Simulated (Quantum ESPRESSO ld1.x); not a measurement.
# Ge⁴⁺ in [Ar] 3d10: an all-electron calculation

What are the levels of the germanium ion Ge4+, how large are its shells, and how does its energy divide?

Method: non-relativistic Kohn-Sham, PBEsol, spin-unpolarised, spherical densities, point nucleus. Code: Quantum ESPRESSO ld1.x 7.5.

**1. The atom as given**

* element: germanium (Z = 32)
* charge: +4
* electrons: 28
* configuration: [Ar] 3d10

Outer shells as boxes (Hund's rule):

Ge⁴⁺
```
[Ar] core
3d [↑↓][↑↓][↑↓][↑↓][↑↓]
```

**2. Self-consistent calculation**

The input, ld1.in:

```fortran
 &input
    zed=32.0,
    iswitch=1,
    rel=0,
    dft='PBESOL',
    config='[Ar] 3d10',
    verbosity='high',
    prefix='ld1',
    max_out_wfc=37,
    file_charge='ld1.rho',
 /
```

**Question.** What will this run give?

The runs gave:

| quantity | value |
| --- | --- |
| total energy | -2071.366 hartree |
| exchange-correlation share of it | 3.67 % |
| −T/E | 0.9993 |
| highest occupied level | 3d, -78.515 eV |
| most extended occupied level | 3d, <r> = 0.714 bohr |
| radius at density 0.001 e/bohr³ | 2.34 bohr |
| maxima of the radial density | 3 |
| ionisation energy, NIST | 90.50 (exp.) eV |

What this shows: 3 principal shells are occupied and 3 maxima appear in the radial density. −T/E = 0.9993, near the virial value of 1. The top level binds by 78.515 eV, 87 % of the NIST ionisation energy of 90.50 eV; the potential of a semilocal functional falls off too fast, so its top eigenvalue is too shallow. 

**Sources of the measured values.**

From NIST: ionisation energy of Ge⁴⁺ 90.5 ± 0.019 eV.

The run behind this took 0.61 s of wall time on one thread (processor not recorded).
